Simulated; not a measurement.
# ZnSe with one H guest: a line through an energy map

One line of a two-coordinate grid on ZnSe with one H guest (9 atoms in the cell, cell charge +1): place of H9 along a1 is varied, at place of H9 along a2 = 0.000.

Method: DFT LDA, scalar-relativistic, plane waves, PAW.

2 further runs of the same task are left out: 2 set aside as unsound or not needed.

### Step 1. Starting point

It takes space group P4/nmm (No. 129, tetragonal). The conventional cell has a = 3.982 Å, b = 3.982 Å, c = 5.259 Å, α = 90.00°, β = 90.00°, γ = 90.00°. Zn (site symmetry -4m2) is surrounded by 4 Se at 2.48 Å and 4 Zn at 2.82 Å. Se (site symmetry 4mm) is surrounded by 4 Zn at 2.48 Å.

As a file:

```
CELL_PARAMETERS angstrom
3.98200 0.00000 0.00000
0.00000 3.98200 0.00000
0.00000 0.00000 5.25853
ATOMIC_POSITIONS crystal
Zn 0.00000 0.00000 0.00000
Zn 0.50000 0.50000 0.00000
Se 0.00000 0.50000 0.27966
Se 0.50000 0.00000 0.72034
```

It goes back to an entry of the Materials Project, which need not be the stable form.

It is the result of an earlier relaxation at this level (volume 20.85 Å³/atom; gap on the mesh: 1.56 eV).

### Step 2. What is varied

Atoms count from 1 in the order of the input.

A guest moved over a lattice plane through the rigid host; the plane is (1 0 1) of the conventional cell, half-way across the widest gap between atomic layers, origin above Zn3.

First coordinate, place of H9 along a1: 6 values from 0.000 to 0.833, periodic. Second coordinate, place of H9 along a2: 6 values from 0.000 to 0.833, periodic.

Nothing else is relaxed (host rigid, guest held in the plane). Points are written as (first, second).

The two vectors of the plane (Å): (-3.982, 0.000, 5.259); (0.000, -3.982, 0.000).

### Step 3. The run at (1/6, 0/6) of the map's two axes

input.yaml reads:

```yaml
crystal:
  lattice:
    - [-3.9820046754, -3.9820046754, 0.0]
    - [-3.9820046754, 3.9820046754, 0.0]
    - [3.9820046754, 0.0, -5.2585263399]
  atoms:
    - { symbol: Zn, position: [1.0, 1.0, 1.0] }
    - { symbol: Zn, position: [0.5, 0.5, 1.0] }
    - { symbol: Zn, position: [1.0, 0.5, 1.0] }
    - { symbol: Zn, position: [0.5, 1.0, 1.0] }
    - { symbol: Se, position: [0.1101682683, 0.6101682683, 0.7203365366] }
    - { symbol: Se, position: [0.6101682683, 0.1101682683, 0.7203365366] }
    - { symbol: Se, position: [0.8898317317, 0.8898317317, 0.2796634634] }
    - { symbol: Se, position: [0.3898317317, 0.3898317317, 0.2796634634] }
    - { symbol: H, position: [0.8749792674, 0.3749792674, 0.7422074293] }
total_charge: 1
basis:
  ecutwfc: 420
kpoints:
  mp_grid: { grid: [6, 6, 6] }
hamiltonian:
  xc: lda
  pseudopotentials: { kind: paw, paw: { folder: soft_1 } }
scf:
  occupations: { method: gaussian, width: 0.05 }
output:
  forces: true
  stress: true
  eigenvalues: true
```

Command:

```console
dft run input.yaml --threads 4 --pin off --max-ram 8192MiB --backend cpu --events-out ev --progress --plain --runs-dir out
```

The program printed, cut to the lines that bear on the results:

```text
Warning: <dir> the record states the generating functional pbe (its physics header spells it `PBE`), which answers neither for hamiltonian.xc's functional nor for the lda family's — results may be inconsistent (PPs are generated against a specific XC)
[...]
Warning: RAYON_NUM_THREADS=4 ignored (pool sized by the plan → 4); use --threads N
[...]
Pseudopotentials: kind: paw
Pseudopotential: Zn, paw, valence charge 12, recommended cutoff 420 eV (normal), <dir>
Pseudopotential: Se, paw, valence charge 16, recommended cutoff 420 eV (normal), <dir>
Pseudopotential: H, paw, valence charge 1, recommended cutoff 420 eV (normal), <dir>
Functional definition: SPW92
[...]
Crystal: 9 atoms, lattice volume = 166.762 Å³
Basis set: ecut = 420 eV, 3273 PW (Γ)
Bands: 68, of which v1, the nominal top of the filled ones, is band 56 counted from 1 (55 counted from 0)
[...]
SCF converged after 12 iterations
Free energy (F): -34543.576888 eV
[...]
E sigma→0 (E₀):  -34543.576832 eV
Entropy (-TS):   -0.000111 eV (-0.012 meV/atom)
Fermi energy:    7.625286 eV
[...]
--- Forces (eV/Å), atoms counted from 1 ---
  atom   1  Zn    -0.00696900     0.02208339    -0.38950470
  atom   2  Zn    -0.00696900    -0.02208339    -0.38950470
  atom   3  Zn     0.15005670     0.00000000    -5.20702595
  atom   4  Zn    -0.04776069     0.00000000    -0.88679692
  atom   5  Se     0.28235141     0.00000000     0.96336483
  atom   6  Se    -0.21110560     0.00000000     0.87904418
  atom   7  Se    -0.00317469    -0.09184956     0.22987413
  atom   8  Se    -0.00317469     0.09184956     0.22987413
[...]
--- Stress (GPa, compression-positive) ---
        0.242501       0.000000      -0.077085
        0.000000       1.202615       0.000000
       -0.077085       0.000000       7.574659
  P = ⅓ Tr σ = 3.0066 GPa (30.066 kbar)
--- Band table (eV; the first three rows and the last of 68) ---
[...]
```

It took 42 s on 4 threads of Arm Neoverse N1, shared host; peak memory 0.85 GiB.

### Step 4. The run at (2/6, 0/6) of the map's two axes

input.yaml: that of step 3 with these lines changed.

```diff
@@ -14,3 +14,3 @@
     - { symbol: Se, position: [0.3898317317, 0.3898317317, 0.2796634634] }
-    - { symbol: H, position: [0.8749792674, 0.3749792674, 0.7422074293] }
+    - { symbol: H, position: [0.8749792674, 0.3749792674, 0.5755407626] }
 total_charge: 1
@@ -29 +29,5 @@
   eigenvalues: true
+  write_density: true
+  write_potential: true
+  elf: true
+  volumetric_format: npy
```

Command:

```console
dft run input.yaml --threads 4 --pin off --max-ram 8192MiB --backend cpu --events-out ev --progress --plain --runs-dir out
```

The program printed:

```text
Warning: <dir> the record states the generating functional pbe (its physics header spells it `PBE`), which answers neither for hamiltonian.xc's functional nor for the lda family's — results may be inconsistent (PPs are generated against a specific XC)
Warning: <dir> the record states the generating functional pbe (its physics header spells it `PBE`), which answers neither for hamiltonian.xc's functional nor for the lda family's — results may be inconsistent (PPs are generated against a specific XC)
Warning: <dir> the record states the generating functional pbe (its physics header spells it `PBE`), which answers neither for hamiltonian.xc's functional nor for the lda family's — results may be inconsistent (PPs are generated against a specific XC)
Warning: RAYON_NUM_THREADS=4 ignored (pool sized by the plan → 4); use --threads N
Engine: dft, aarch64-unknown-linux-gnu
Pseudopotentials: kind: paw
Pseudopotential: Zn, paw, valence charge 12, recommended cutoff 420 eV (normal), <dir>
Pseudopotential: Se, paw, valence charge 16, recommended cutoff 420 eV (normal), <dir>
Pseudopotential: H, paw, valence charge 1, recommended cutoff 420 eV (normal), <dir>
Functional definition: SPW92
  exchange = slater_x
  correlation = pw_c
Crystal: 9 atoms, lattice volume = 166.762 Å³
Basis set: ecut = 420 eV, 3273 PW (Γ)
Bands: 68, of which v1, the nominal top of the filled ones, is band 56 counted from 1 (55 counted from 0)
Symmetry: 2 space group operations
Space group: Cm (ITA 8), of the structure as read, at distance tolerance 5.5e-5 Å
k-points: 68 of 216 (time reversal used)
Non-local potential: Zn, projectors of the file, l = 0: 2, l = 1: 2, l = 2: 3, l = 3: 1
Non-local potential: Se, projectors of the file, l = 0: 2, l = 1: 2, l = 2: 3, l = 3: 1
Non-local potential: H, projectors of the file, l = 0: 2, l = 1: 1
PAW form: soft (Blöchl's): semilocal exchange-correlation on the pseudo side does not see the compensation charge
PAW frozen core: Zn, regenerated for the run's functional, and the local potential with it (the file was generated under x = pbe(κ = 0.804, μ = 0.2195149727645171), c = pbe(β = 0.06672455060314922))
PAW frozen core: Se, regenerated for the run's functional, and the local potential with it (the file was generated under x = pbe(κ = 0.804, μ = 0.2195149727645171), c = pbe(β = 0.06672455060314922))
PAW one-centre angular grid: Zn, 590 points (default); XC on 64 Gauss nodes
PAW one-centre angular grid: Se, 590 points (default); XC on 64 Gauss nodes
PAW one-centre angular grid: H, 110 points (default); XC on 64 Gauss nodes
Initial density: superposition of atomic densities (chi_scale 0.1, normalization cell, long waves kept (reshape's long-wave potential 0.08 eV rms))
Initial wavefunctions: pseudopotential atomic-orbital guess
Functional: x = slater, c = lda
SCF iter   1: F=—  HF=-34549.014677 eV  |F-HF|=—  |Δ(HF+E_count)|=         —  Δρ=9.55e-2  dr2=1.47e1  ethr=3.10e-3  ⟨swp⟩=6.3  Hψ=19431  notcnv=0  defer=50
preconditioner: auto → Resta (q_TF=auto, 2.553 Å⁻¹)  ε∞=4.7  [insulator: Δε(μ)=0.734 eV  Ē_g=12.753 eV  σ=0.050 eV  W_gap=1.00  n_scr=44 (ndim 8)  ℏωp=24.4 eV  f_vac=0.026  D(μ)=0.00/eV (n_scr^D=0)  ε∞_Penn≈4.7]
SCF iter   2: F=—  HF=-34545.203595 eV  |F-HF|=—  |Δ(HF+E_count)|=    3.81e0  Δρ=1.74e-2  dr2=1.20e0  ethr=3.10e-3  ⟨swp⟩=3.0  Hψ=8368  notcnv=0  defer=406
SCF iter   3: F=—  HF=-34544.642902 eV  |F-HF|=—  |Δ(HF+E_count)|=   5.61e-1  Δρ=1.40e-2  dr2=5.29e-1  ethr=1.08e-3  ⟨swp⟩=2.0  Hψ=6873  notcnv=0  defer=406
SCF iter   4: F=—  HF=-34544.566053 eV  |F-HF|=—  |Δ(HF+E_count)|=   7.68e-2  Δρ=8.43e-3  dr2=6.92e-2  ethr=4.72e-4  ⟨swp⟩=3.0  Hψ=8283  notcnv=0  defer=406
SCF iter   5: F=—  HF=-34544.582031 eV  |F-HF|=—  |Δ(HF+E_count)|=   1.60e-2  Δρ=2.44e-3  dr2=6.62e-3  ethr=6.18e-5  ⟨swp⟩=2.0  Hψ=6872  notcnv=0  defer=406
SCF iter   6: F=—  HF=-34544.580258 eV  |F-HF|=—  |Δ(HF+E_count)|=   1.77e-3  Δρ=1.19e-3  dr2=1.46e-3  ethr=5.91e-6  ⟨swp⟩=2.0  Hψ=8026  notcnv=0  defer=406
SCF iter   7: F=—  HF=-34544.580165 eV  |F-HF|=—  |Δ(HF+E_count)|=   9.29e-5  Δρ=4.95e-4  dr2=2.74e-4  ethr=1.31e-6  ⟨swp⟩=2.0  Hψ=6392  notcnv=0  defer=406
SCF iter   8: F=—  HF=-34544.580206 eV  |F-HF|=—  |Δ(HF+E_count)|=   4.05e-5  Δρ=1.84e-4  dr2=3.94e-5  ethr=2.45e-7  ⟨swp⟩=2.0  Hψ=6394  notcnv=0  defer=406
SCF iter   9: F=—  HF=-34544.580234 eV  |F-HF|=—  |Δ(HF+E_count)|=   2.82e-5  Δρ=4.80e-5  dr2=2.77e-6  ethr=3.52e-8  ⟨swp⟩=2.0  Hψ=8031  notcnv=0  defer=406
SCF iter  10: F=—  HF=-34544.580236 eV  |F-HF|=—  |Δ(HF+E_count)|=   1.64e-6  Δρ=1.09e-5  dr2=1.44e-7  ethr=2.47e-9  ⟨swp⟩=2.0  Hψ=6437  notcnv=0  defer=406
SCF iter  11: F=-34544.580236 eV  HF=-34544.580236 eV  |F-HF|=2.05e-8  |Δ(HF+E_count)|=   8.22e-8  Δρ=2.68e-6  dr2=1.70e-8  ethr=8.93e-11  ⟨swp⟩=16.0  Hψ=37163  notcnv=0
SCF 1 converged in 11 iterations: F = -34544.580236 eV  dr2 = 1.70e-8
SCF converged after 11 iterations
Free energy (F): -34544.580236 eV
Harris-Foulkes:  -34544.580236 eV  (|F-HF|=2.05e-8)
Internal energy: -34544.580236 eV  (E = F + TS)
E sigma→0 (E₀):  -34544.580236 eV
Fermi energy:    8.065833 eV
--- Per-component energies (eV) ---
  E_band       = -1498.851509
  E_kinetic    = 1041.148337
  E_local      = -19068.963293  (includes V_loc(G=0)·N_el)
  E_nonlocal   = 1885.647866
  E_hartree    = 8839.920842
  E_xc         = -651.434494
  E_vxc        = -570.713114  (∫ρ·V_xc dr)
  E_paw        = -15483.215161  (= ΣΔE_a)
  E_vpaw       = -2465.805965  (= ΣTr[D̂ρ^β])
  E_aug_tail   = -0.003238  (compensation charges beyond the density's cutoff)
  E_ewald      = -11122.779108
  E_core_change = 15.098014  (= ΣΔE_core)
  E_smearing   = -0.000000  (= −TS)
  E_closure    = -0.000000  (closes the sum)
  E_deformation_potential = 13.544393  (in the stress; not in F)
  Σ components = -34544.580236   (vs F -34544.580236, Δ=0.00e0)
--- Forces (eV/Å), atoms counted from 1 ---
  atom   1  Zn     0.07425726     0.31508033    -0.17586378
  atom   2  Zn     0.07425726    -0.31508033    -0.17586378
  atom   3  Zn     0.42048041     0.00000000    -0.60965381
  atom   4  Zn    -1.05764613     0.00000000    -0.76886235
  atom   5  Se    -0.26098153     0.00000000     0.54488823
  atom   6  Se     0.16985333     0.00000000     0.16766741
  atom   7  Se     0.16688524     0.14499490     0.28470382
  atom   8  Se     0.16688524    -0.14499490     0.28470382
  atom   9  H      0.24601587     0.00000000     0.44830143
  max |Σ_I F_I| component: 2.10e-5 eV/Å
--- Stress (GPa, compression-positive) ---
        2.204918       0.000000       0.057276
        0.000000       1.156743       0.000000
        0.057276       0.000000       1.629587
  P = ⅓ Tr σ = 1.6637 GPa (16.637 kbar)
--- Band table (eV; the first three rows and the last of 68) ---
  k-point 0: bands = ["-40.5815", "-40.5341", "-40.5211", "-40.4313", "-40.4311", "-39.6421", "-39.6421", "-39.6352", "-39.6351", "-39.6271", "-39.6269", "-39.6066", "-39.6064", "-39.6019", "-39.6017", "-39.5244", "-39.5217", "-39.5152", "-39.5072", "-39.5047", "-6.8620", "-5.4763", "-4.8690", "-4.7314", "-0.2413", "0.1384", "0.2373", "0.3036", "0.3205", "0.3936", "0.4693", "0.6619", "0.6991", "0.7738", "0.8150", "0.8389", "0.9010", "0.9105", "0.9392", "0.9687", "1.0133", "1.0331", "1.0919", "1.3339", "1.6620", "2.9726", "3.1679", "3.4614", "4.1037", "4.2153", "4.4373", "4.7537", "4.8041", "7.0665", "7.4312", "7.5910", "8.5407", "9.2740", "10.2092", "11.2783", "12.6796", "12.7086", "12.8111", "13.0567", "13.1357", "13.3133", "14.0983", "15.8069"]
  k-point 1: bands = ["-40.5815", "-40.5341", "-40.5211", "-40.4313", "-40.4311", "-39.6421", "-39.6421", "-39.6352", "-39.6351", "-39.6271", "-39.6269", "-39.6066", "-39.6064", "-39.6019", "-39.6017", "-39.5244", "-39.5217", "-39.5152", "-39.5072", "-39.5047", "-6.8128", "-5.4917", "-4.8721", "-4.8056", "-0.2633", "0.1274", "0.2283", "0.3017", "0.3210", "0.3864", "0.4515", "0.6376", "0.6889", "0.7758", "0.8041", "0.8317", "0.8938", "0.9000", "0.9239", "0.9718", "1.0136", "1.0287", "1.0914", "1.3337", "1.7423", "2.9573", "2.9999", "3.6652", "4.3919", "4.4242", "4.5952", "4.8806", "4.9254", "6.6043", "7.1667", "7.3800", "8.8257", "9.5778", "10.4512", "10.9215", "11.8128", "11.8840", "12.2195", "12.7495", "13.0684", "13.2138", "14.9333", "16.7959"]
  k-point 2: bands = ["-40.5815", "-40.5341", "-40.5211", "-40.4313", "-40.4311", "-39.6421", "-39.6421", "-39.6352", "-39.6351", "-39.6271", "-39.6269", "-39.6066", "-39.6064", "-39.6019", "-39.6017", "-39.5244", "-39.5217", "-39.5152", "-39.5072", "-39.5047", "-6.7003", "-5.5363", "-4.9527", "-4.8785", "-0.3077", "0.1041", "0.2203", "0.2984", "0.3204", "0.3723", "0.4078", "0.6082", "0.6691", "0.7790", "0.7806", "0.8112", "0.8797", "0.8843", "0.8988", "0.9760", "1.0151", "1.0230", "1.0909", "1.3334", "1.8631", "2.8054", "3.0797", "3.9720", "4.7744", "4.8908", "4.9735", "5.2074", "5.2715", "5.9472", "6.7204", "6.9330", "8.9364", "9.7618", "10.4847", "10.6372", "10.7574", "11.0867", "11.4827", "12.0451", "13.4523", "13.7838", "15.5851", "15.9988"]
  k-point 67: bands = ["-40.5815", "-40.5341", "-40.5211", "-40.4313", "-40.4311", "-39.6422", "-39.6420", "-39.6352", "-39.6351", "-39.6270", "-39.6270", "-39.6066", "-39.6065", "-39.6018", "-39.6018", "-39.5244", "-39.5217", "-39.5152", "-39.5072", "-39.5047", "-6.5566", "-5.2301", "-5.1660", "-5.1149", "-0.1148", "0.4617", "0.5083", "0.5374", "0.5635", "0.5872", "0.6422", "0.6767", "0.7110", "0.7506", "0.7612", "0.7791", "0.7927", "0.7952", "0.8120", "0.8227", "0.8350", "0.8824", "0.9070", "0.9319", "1.3144", "1.8480", "2.3286", "2.8613", "4.0865", "5.1414", "6.0697", "6.2552", "6.5181", "6.6891", "6.7825", "6.9530", "8.7441", "9.9007", "11.1963", "11.2549", "11.5411", "12.9841", "13.2112", "13.2181", "13.4667", "13.6612", "14.3186", "14.4107"]
```

It took 51 s on 4 threads of Arm Neoverse N1, shared host; peak memory 0.86 GiB.

The maps below are laid out on this run's own conventional cell (a, b, c = 7.964, 7.964, 6.596 Å).

Density in a lattice plane of the grid's cell (edges 7.96 and 6.60 Å, at 0.250 of the third edge), which holds Zn and Se and H.

Values in e/Å³, 10 rows by 12 columns:
```
 0.06  0.23  2.22  1.63  0.17  0.05  0.06  0.24  2.22  1.63  0.17  0.06
 0.05  0.16  0.26  0.11  0.03  0.02  0.05  0.16  0.25  0.11  0.03  0.02
 0.05  0.08  0.06  0.03  0.02  0.02  0.04  0.07  0.06  0.03  0.02  0.02
 0.07  0.04  0.04  0.05  0.05  0.03  0.03  0.03  0.03  0.05  0.05  0.07
 0.09  0.05  0.17  0.31  0.17  0.05  0.02  0.04  0.16  0.29  0.31  0.40
 0.08  0.36  1.70  1.10  0.24  0.04  0.05  0.37  1.69  1.16  1.20  0.39
 0.31  5.38 40.05  0.89  0.16  0.07  0.28  5.40 40.09  1.02  0.34  0.12
 0.74  7.97  1.86  0.37  0.25  0.23  0.70  7.98  1.85  0.37  0.27  0.27
 0.52  0.57  0.41  1.63  2.22  0.36  0.49  0.59  0.41  1.64  2.21  0.41
 0.16  0.19  1.53 45.87  1.55  0.17  0.15  0.19  1.54 45.87  1.55  0.19
```
Columns run along the first of these edges and rows up along the second, over one cell in 12 and 10 even steps from the bottom left corner. Atoms in the plane (fractional): Zn at (0.75, 0.00), Zn at (0.25, 0.00), Se at (0.64, 0.28), Se at (0.14, 0.28), H at (0.88, 0.42).

ELF in the same plane.

Ten even steps from '0' (0.00) to '9' (1.00):
```
111100001111111100001111
011110111000011100111000
011111110000011111110000
011111000000011111000000
000000000000000000000000
000000011000000000000000
100013564200000013443343
100378887310001477767997
015888887410026888789995
267766886300278865799961
676214775102687313787412
763036752114773025642125
764477421114764566311126
766653101114667752100126
555420000113566410000125
332100000112332100000123
```
Columns run along the first of these edges and rows up along the second, over one cell in 24 and 16 even steps from the bottom left corner. Atoms in the plane (fractional): Zn at (0.75, 0.00), Zn at (0.25, 0.00), Se at (0.64, 0.28), Se at (0.14, 0.28), H at (0.88, 0.42).

Both are smooth fields of the valence electrons: close to the nuclei they are not physical.

Outside the cores ELF peaks at 1.00 at H; 0.87 beside Se, off the lines to its neighbours, 0.9 Å from Se; 0.79 on the Se–Zn line, 0.9 Å from Se.

(Part 1 of 3 ends here.)
